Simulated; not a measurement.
# HgPd: stress in a strained cell

Aim: deform HgPd (zz strain of -2 %) and compute stress, forces and field gradients with LAPW, PAW and all-electron datasets made for the crystal.

Program: an electronic-structure code. Level of theory: DFT PBEsol, scalar-relativistic. These are calculated values, not measurements.

## 1. The structure to begin with

Symmetry: P4/mmm, No. 123, tetragonal system. The conventional cell has a = 3.030 Å, b = 3.030 Å, c = 3.692 Å, α = 90.00°, β = 90.00°, γ = 90.00°. Around Hg (site symmetry 4/mmm) lie 8 Pd at 2.83 Å and 4 Hg at 3.03 Å. Pd (site symmetry 4/mmm) has 8 Hg at 2.83 Å and 4 Pd at 3.03 Å as nearest neighbours.

Coordinates:

```cif
data_structure
_symmetry_space_group_name_H-M 'P 1'
_symmetry_Int_Tables_number 1
_cell_length_a 3.0300
_cell_length_b 3.0300
_cell_length_c 3.6920
_cell_angle_alpha 90.000
_cell_angle_beta 90.000
_cell_angle_gamma 90.000
_cell_volume 33.89
loop_
_atom_site_label
_atom_site_type_symbol
_atom_site_fract_x
_atom_site_fract_y
_atom_site_fract_z
_atom_site_occupancy
Hg1 Hg 0.00000 0.00000 0.00000 1
Pd1 Pd 0.50000 0.50000 0.50000 1
```

Atoms are numbered in the order of the input: Hg1, Pd2.

## 2. After the deformation

Space group P4/mmm before, P4/mmm after.

## 3. Full-potential LAPW

Contents of input.yaml:

```yaml
crystal:
  lattice:
    - [3.0299525574, 0.0, 0.0]
    - [0.0, 3.0299525574, 0.0]
    - [0.0, 0.0, 3.61816]
  atoms:
    - { symbol: Hg, position: [0.0, 0.0, 0.0] }
    - { symbol: Pd, position: [0.5, 0.5, 0.5] }
kpoints:
  mp_grid: { grid: [11, 11, 9] }
  band_path:
    path:
      - [0.0, 0.0, 0.0]
      - [0.0, 0.5, 0.0]
      - [0.5, 0.5, 0.0]
      - [0.0, 0.0, 0.0]
      - [0.0, 0.0, 0.5]
      - [0.0, 0.5, 0.5]
      - [0.5, 0.5, 0.5]
      - [0.0, 0.0, 0.5]
      - [0.0, 0.5, 0.0]
    npoints: 5
scf:
  occupations: { method: fermi_dirac, width: 0.05 }
hamiltonian:
  xc: pbesol
  pseudopotentials: { kind: all_electron, lapw: { basis_error: 0.0005 } }
output:
  forces: true
  stress: true
  eigenvalues: true
```

Launch:

```bash
dft run input.yaml --threads 1 --pin off --max-ram 3072MiB --backend cpu --events-out ev --progress --plain --runs-dir out
```

The log of the run (excerpt; [...] marks lines left out):

```text
LAPW: plane waves up to 8.567 Å⁻¹, error target 5.0e-4 eV per atom; small_component_spin mean_spin; Pd in spheres of 1.390 Å, 28 of its electrons in bands, Dirac shells []; Hg in spheres of 1.414 Å, 44 of its electrons in bands, Dirac shells []
[...]
Pseudopotentials: kind: all_electron
Pseudopotential: Hg, LAPW, valence charge 44, Koelling and Harmon's equation, gaussian nucleus
Pseudopotential: Pd, LAPW, valence charge 28, Koelling and Harmon's equation, gaussian nucleus
Functional definition: PBEsol
[...]
Crystal: 2 atoms, lattice volume = 33.217 Å³
Basis set: ecut = 279.635205464692 eV, 361 PW (Γ), exchange–correlation at level 2
Bands: 44, of which v1, the nominal top of the filled ones, is band 36 counted from 1 (35 counted from 0)
Symmetry: 16 space group operations
Space group: P4/mmm (ITA 123), of the structure as read, at distance tolerance 3.2e-5 Å
k-points: 105 of 1089
[...]
SCF iter   1: F=—  HF=-670926.524252 eV  |F-HF|=—  |Δ(HF+E_count)|=         —  Δρ=4.52e-2  dr2=7.07e-1  ethr=9.81e-4  ⟨swp⟩=2.2  Hψ=27247  notcnv=0
[...]
SCF iter  11: F=-670925.421929 eV  HF=-670925.421929 eV  |F-HF|=4.23e-8  |Δ(HF+E_count)|=   6.24e-8  Δρ=6.41e-6  dr2=2.59e-8  ethr=3.65e-10  ⟨swp⟩=2.0  Hψ=13251  notcnv=0
[...]
NSCF: frozen V_eff on 41 k-points
SCF converged after 11 iterations
Free energy (F): -670925.421929 eV
[...]
E sigma→0 (E₀):  -670925.419870 eV
Entropy (-TS):   -0.004118 eV (-2.059 meV/atom)
Fermi energy:    23.102388 eV
[...]
--- Forces (eV/Å), atoms counted from 1 ---
  atom   1  Hg     0.00000000     0.00000000     0.00000000
  atom   2  Pd     0.00000000    -0.00000000     0.00000000
[...]
--- Stress (GPa, compression-positive) ---
        2.736409       0.000000       0.000000
        0.000000       2.736409       0.000000
        0.000000       0.000000       4.075765
  P = ⅓ Tr σ = 3.1829 GPa (31.829 kbar)
--- Band table (eV; the first three rows and the last of 105) ---
[...]
```

Wall time 63 s (1 thread of Arm Neoverse V2, shared host); peak memory 0.6 GiB.

Result: pressure 3.18 GPa; no gap.

## 4. PAW on the default files

Contents of input.yaml:

```yaml
crystal:
  lattice:
    - [3.0299525574, 0.0, 0.0]
    - [0.0, 3.0299525574, 0.0]
    - [0.0, 0.0, 3.61816]
  atoms:
    - { symbol: Hg, position: [0.0, 0.0, 0.0] }
    - { symbol: Pd, position: [0.5, 0.5, 0.5] }
kpoints:
  mp_grid: { grid: [11, 11, 9] }
scf:
  occupations: { method: fermi_dirac, width: 0.05 }
hamiltonian:
  xc: pbesol
  pseudopotentials: { kind: paw }
output:
  forces: true
  stress: true
  eigenvalues: true
  efg: { contact_densities: true }
```

Launch:

```bash
dft run input.yaml --threads 1 --pin off --max-ram 3072MiB --backend cpu --events-out ev --progress --plain --runs-dir out
```

The log of the run (excerpt; [...] marks lines left out):

```text
Pd, Hg: output.efg is read without spin–orbit coupling, which moves field gradients at and beside such atoms by some per cent and up to a factor of two; PAW files take it under magnetization.noncollinear and magnetization.spin_orbit
[...]
Pseudopotentials: kind: paw
Pseudopotential: Hg, paw, valence charge 20, recommended cutoff 420 eV (normal)
Pseudopotential: Pd, paw, valence charge 18, recommended cutoff 420 eV (normal)
Functional definition: PBEsol
[...]
Crystal: 2 atoms, lattice volume = 33.217 Å³
Basis set: ecut = 420 eV, 621 PW (Γ), exchange–correlation on 48×48×50 points (8 copies of the dense FFT grid, shifted against one another)
Bands: 23, of which v1, the nominal top of the filled ones, is band 19 counted from 1 (18 counted from 0)
Symmetry: 16 space group operations
Space group: P4/mmm (ITA 123), of the structure as read, at distance tolerance 3.2e-5 Å
k-points: 105 of 1089
[...]
Free energy (F): -20575.159834 eV
[...]
E sigma→0 (E₀):  -20575.157774 eV
Entropy (-TS):   -0.004119 eV (-2.060 meV/atom)
Fermi energy:    20.130574 eV
[...]
--- Forces (eV/Å), atoms counted from 1 ---
  atom   1  Hg    -0.00000000    -0.00000000     0.00000000
  atom   2  Pd     0.00000000     0.00000000     0.00000000
[...]
--- Stress (GPa, compression-positive) ---
        2.758963       0.000000       0.000000
        0.000000       2.758963       0.000000
        0.000000       0.000000       4.089026
  P = ⅓ Tr σ = 3.2023 GPa (32.023 kbar)
--- PAW observables at the nuclei: V_zz in 10²¹ V/m², potentials from the cell's mean, atoms counted from 1 ---
  atom   1  Hg V_zz =    -8.931796   η = 0.0000   by run symmetry: allowed
            electrostatic potential = -16800.641379 V   contact ρ = 14111567.941013 e/Å³
  atom   2  Pd V_zz =    +2.054648   η = 0.0000   by run symmetry: allowed
            electrostatic potential = -7257.036551 V   contact ρ = 864321.506829 e/Å³
--- Band table (eV; the first three rows and the last of 105) ---
[... band rows left out ...]
[...]
```

Wall time 5.7 s (1 thread of Arm Neoverse V2, shared host); peak memory 0.4 GiB.

Read from it: pressure 3.20 GPa; no gap; Vzz Hg1 -8.93 (η = 0.00), Pd2 2.05 (η = 0.00) (10²¹ V/m²).

## 5. All-electron PAW on datasets made for the crystal

Changes to input.yaml since step 4:

```diff
@@ -14,3 +14,3 @@
   xc: pbesol
-  pseudopotentials: { kind: paw }
+  pseudopotentials: { kind: all_electron, datasets: crystal }
 output:
```

Launch:

```bash
dft run input.yaml --threads 1 --pin off --max-ram 3072MiB --backend cpu --events-out ev --progress --plain --runs-dir out
```

The log of the run (excerpt; [...] marks lines left out):

```text
[...]
Pd, Hg: output.efg is read without spin–orbit coupling, which moves field gradients at and beside such atoms by some per cent and up to a factor of two; PAW files take it under magnetization.noncollinear and magnetization.spin_orbit
[...]
Pseudopotentials: kind: all_electron
Pseudopotential: Hg, paw, valence charge 20, recommended cutoff 280 eV (normal), Koelling and Harmon's equation, gaussian nucleus
Pseudopotential: Pd, paw, valence charge 18, recommended cutoff 280 eV (normal), Koelling and Harmon's equation, gaussian nucleus
Functional definition: PBEsol
[...]
Crystal: 2 atoms, lattice volume = 33.217 Å³
Basis set: ecut = 280 eV, 361 PW (Γ), exchange–correlation on 36×36×40 points (8 copies of the dense FFT grid, shifted against one another)
Bands: 15, of which v1, the nominal top of the filled ones, is band 11 counted from 1 (10 counted from 0)
[...]
  atom   1  Hg    -0.00000000    -0.00000000     0.00000000
  atom   2  Pd     0.00000000     0.00000000     0.00000000
[...]
--- Stress (GPa, compression-positive) ---
        2.737125       0.000000       0.000000
        0.000000       2.737125       0.000000
        0.000000       0.000000       4.077111
  P = ⅓ Tr σ = 3.1838 GPa (31.838 kbar)
  It holds what live shells' own plane waves past their cutoff add
--- PAW observables at the nuclei: V_zz in 10²¹ V/m², potentials from the cell's mean, atoms counted from 1 ---
  atom   1  Hg V_zz =    -8.928475   η = 0.0000   by run symmetry: allowed
            electrostatic potential = -16797.507874 V   contact ρ = 14102595.027803 e/Å³
  atom   2  Pd V_zz =    +2.017655   η = 0.0000   by run symmetry: allowed
            electrostatic potential = -7255.182710 V   contact ρ = 864323.577342 e/Å³
--- Band table (eV; the first three rows and the last of 105) ---
  k-point 0: bands = ["13.1335", "14.4110", "14.6609", "16.0258", "16.0258", "16.5107", "19.6687", "20.3026", "21.5205", "21.5205", "21.6219", "26.0250", "30.9358"]
[...]
```

It took 12 s on 1 thread of Arm Neoverse V2, shared host; peak memory 0.6 GiB.

This run gives: pressure 3.18 GPa; no gap; Vzz Hg1 -8.93 (η = 0.00), Pd2 2.02 (η = 0.00) (10²¹ V/m²).

## 6. Stress and forces compared

Stress (GPa, compression positive):

```
          method    xx    yy    zz    yz    xz    xy
            LAPW  2.74  2.74  4.08  0.00  0.00  0.00
             PAW  2.76  2.76  4.09  0.00  0.00  0.00
crystal datasets  2.74  2.74  4.08  0.00  0.00  0.00
```

```
          method  pressure (GPa)  Vzz Hg1 (10²¹ V/m²)  Vzz Pd2 (10²¹ V/m²)  SCF cycles, all passes
            LAPW            3.18                    –                    –                      11
             PAW            3.20                -8.93                 2.05                       6
crystal datasets            3.18                -8.93                 2.02                       8
```

## 7. Summary of results

| quantity | value |
| --- | --- |
| pressure | LAPW 3.18, PAW 3.20, crystal datasets 3.18 GPa |
| largest shear or deviatoric stress (LAPW) | 0.89 GPa |

In words: The largest part of the stress beyond the pressure is 0.89 GPa in size, in the zz component; the atoms are carried along and not relaxed. No run of the undeformed cell stands beside it, so the pressure holds what the given cell had before the change. PAW: stress within 0.02 GPa of LAPW. Crystal datasets: stress within 0.01 GPa of LAPW. Spin-orbit coupling is left out, though the cell holds Hg; in elements this heavy it can shift bands and gaps by tenths of an eV.
